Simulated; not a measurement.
**MgSe: a jump into a vacancy on the Se sites**

This session takes MgSe and sets out to estimate the barrier for vacancy migration on the Se sites.

Program: an electronic-structure code. Level of theory: DFT PBEsol, scalar-relativistic, plane waves, PAW. These are calculated values, not measurements.

1 further run of the same task is left out (set aside as unsound or not needed).

## 1. Starting point

Symmetry: Cm, No. 8, monoclinic system. The conventional cell has a = 13.566 Å, b = 8.440 Å, c = 9.972 Å, α = 90.00°, β = 132.86°, γ = 90.00°. Around Mg (site symmetry m) lie 3 Se at 2.57 Å. Around Mg (site symmetry m) lie 4 Se at 2.57 to 2.58 Å. Mg (site symmetry 1) has 4 Se at 2.57 to 2.58 Å as nearest neighbours. Mg (site symmetry 1) has 3 Se at 2.57 to 2.58 Å as nearest neighbours. Mg (site symmetry m) is surrounded by 3 Se at 2.57 to 2.58 Å. Around Se (site symmetry m) lie 4 Mg at 2.57 to 2.58 Å. Se (site symmetry 1) is surrounded by 4 Mg at 2.57 to 2.58 Å. Only part of the 11 independent sites is listed.

The input asks for a charge of +2 e on the cell.

As a file:

```
Mg Se
1.0
     2.11005   -3.65471    6.78303
     2.11005   -3.65471   -6.78303
     4.22009    7.30941    0.00000
Mg Se
8 7
Direct
  0.91547 0.41786 0.33333
  0.41547 0.91786 0.33333
  0.91547 0.41786 0.83333
  0.41547 0.91786 0.83333
  0.83214 0.83453 0.16667
  0.33214 0.33453 0.16667
  0.83214 0.83453 0.66667
  0.33214 0.33453 0.66667
  0.60536 0.72797 0.33333
  0.10536 0.22797 0.83333
  0.60536 0.72797 0.83333
  0.52203 0.14464 0.16667
  0.02203 0.64464 0.16667
  0.52203 0.14464 0.66667
  0.02203 0.64464 0.66667
```

It goes back to an entry of the Materials Project, which need not be the stable form.

It is built from the cell relaxed beforehand with the same method (26.15 Å³/atom).

## 2. Setting up the jump

The supercell lacks one Se atom, at fractional position (0.105, 0.228, 0.333), and holds 15 atoms and a charge of +2 e on a uniform background. Atom 13 (Se), 4.18 Å away, is to jump into the empty site. The cell is fixed.

## 3. Relaxing around the vacancy

File input.yaml:

```yaml
crystal:
  lattice:
    - [2.1100462973, -3.6547073932, 6.7830334169]
    - [2.1100462973, -3.6547073932, -6.7830334169]
    - [4.2200925945, 7.3094147865, 0.0]
  atoms:
    - { symbol: Mg, position: [0.9154707907, 0.4178625426, 0.3333333333] }
    - { symbol: Mg, position: [0.4154707907, 0.9178625426, 0.3333333333] }
    - { symbol: Mg, position: [0.9154707907, 0.4178625426, 0.8333333333] }
    - { symbol: Mg, position: [0.4154707907, 0.9178625426, 0.8333333333] }
    - { symbol: Mg, position: [0.8321374574, 0.8345292093, 0.1666666667] }
    - { symbol: Mg, position: [0.3321374574, 0.3345292093, 0.1666666667] }
    - { symbol: Mg, position: [0.8321374574, 0.8345292093, 0.6666666667] }
    - { symbol: Mg, position: [0.3321374574, 0.3345292093, 0.6666666667] }
    - { symbol: Se, position: [0.6053625426, 0.7279707907, 0.3333333333] }
    - { symbol: Se, position: [0.1053625426, 0.2279707907, 0.8333333333] }
    - { symbol: Se, position: [0.6053625426, 0.7279707907, 0.8333333333] }
    - { symbol: Se, position: [0.5220292093, 0.1446374574, 0.1666666667] }
    - { symbol: Se, position: [0.0220292093, 0.6446374574, 0.1666666667] }
    - { symbol: Se, position: [0.5220292093, 0.1446374574, 0.6666666667] }
    - { symbol: Se, position: [0.0220292093, 0.6446374574, 0.6666666667] }
total_charge: 2
basis:
  ecutwfc: 420
kpoints:
  mp_grid: { grid: [4, 4, 4] }
hamiltonian:
  xc: pbesol
scf:
  occupations: { method: gaussian, width: 0.05 }
output:
  forces: true
  stress: true
  eigenvalues: true
relax:
  adjacent_minimum: "off"
  f_tol: 0.02
  max_steps: 50
```

The run is started by

```sh
> dft run input.yaml --threads 4 --pin off --max-ram 9216MiB --backend cpu --events-out ev --progress --plain --runs-dir out
```

Log, shortened:

```text
Warning: output.stress: scf.convergence.dr2_threshold = 1e-7 eV (the SCF's general default) is looser than the 1.5e-9 eV advised for a printed stress (1e-10 eV for each atom of the cell: 15). What an SCF threshold leaves in a stress goes as its square root, and in the free energy as the [...]
Warning: RAYON_NUM_THREADS=4 ignored (pool sized by the plan → 4); use --threads N
[...]
Pseudopotentials: kind: paw
Pseudopotential: Mg, paw, valence charge 10, recommended cutoff 420 eV (normal), Mg.paw
Pseudopotential: Se, paw, valence charge 16, recommended cutoff 420 eV (normal), Se.paw
Functional definition: PBEsol
[...]
Crystal: 15 atoms, lattice volume = 418.464 Å³
Basis set: ecut = 420 eV, 8185 PW (Γ), exchange–correlation on 108×108×120 points (8 copies of the dense FFT grid, shifted against one another)
[...]
    - { symbol: Mg, position: [0.7993970392647358, 0.7818902484741781, 0.13669085578452467] }
    - { symbol: Mg, position: [0.35480060731034657, 0.33729381651978896, 0.13669085578452467] }
    - { symbol: Mg, position: [0.8542207941066385, 0.8233139924775049, 0.6775347865841432] }
    - { symbol: Mg, position: [0.3582773332423043, 0.35819939480345014, 0.7164767280457542] }
    - { symbol: Se, position: [0.6210475774181372, 0.7207171681721913, 0.34176474559032843] }
    - { symbol: Se, position: [0.08847621966636735, 0.21856657475883054, 0.8284756248290477] }
    - { symbol: Se, position: [0.6099090500702173, 0.7399994051626806, 0.8284756248290479] }
    - { symbol: Se, position: [0.5167244226363847, 0.1331422734345967, 0.16580064360720365] }
    - { symbol: Se, position: [0.032658370172606754, 0.6490762209708189, 0.16580064360720354] }
    - { symbol: Se, position: [0.5108245665203675, 0.14725442784815518, 0.6580789943685228] }
    - { symbol: Se, position: [0.03951155482488716, 0.6346724952738405, 0.6741840500987276] }
```

Wall time 4.1 min (4 threads of Arm Neoverse V1, shared host); peak memory 1.7 GiB.

Relaxation path:

| step | energy from step 1 (eV/cell) | largest force component (eV/Å) |
| --- | --- | --- |
| 1 | 0.0000 | 1.3973 |
| 2 | -0.8942 | 0.8072 |
| 3 | -1.2434 | 0.3052 |
| 4 | -1.2871 | 0.1769 |
| 5 | -1.3175 | 0.0693 |
| 6 | -1.3208 | 0.0285 |
| 7 | -1.3212 | 0.0036 |

Step 1 is the start.

(Part 1 of 3 ends here.)
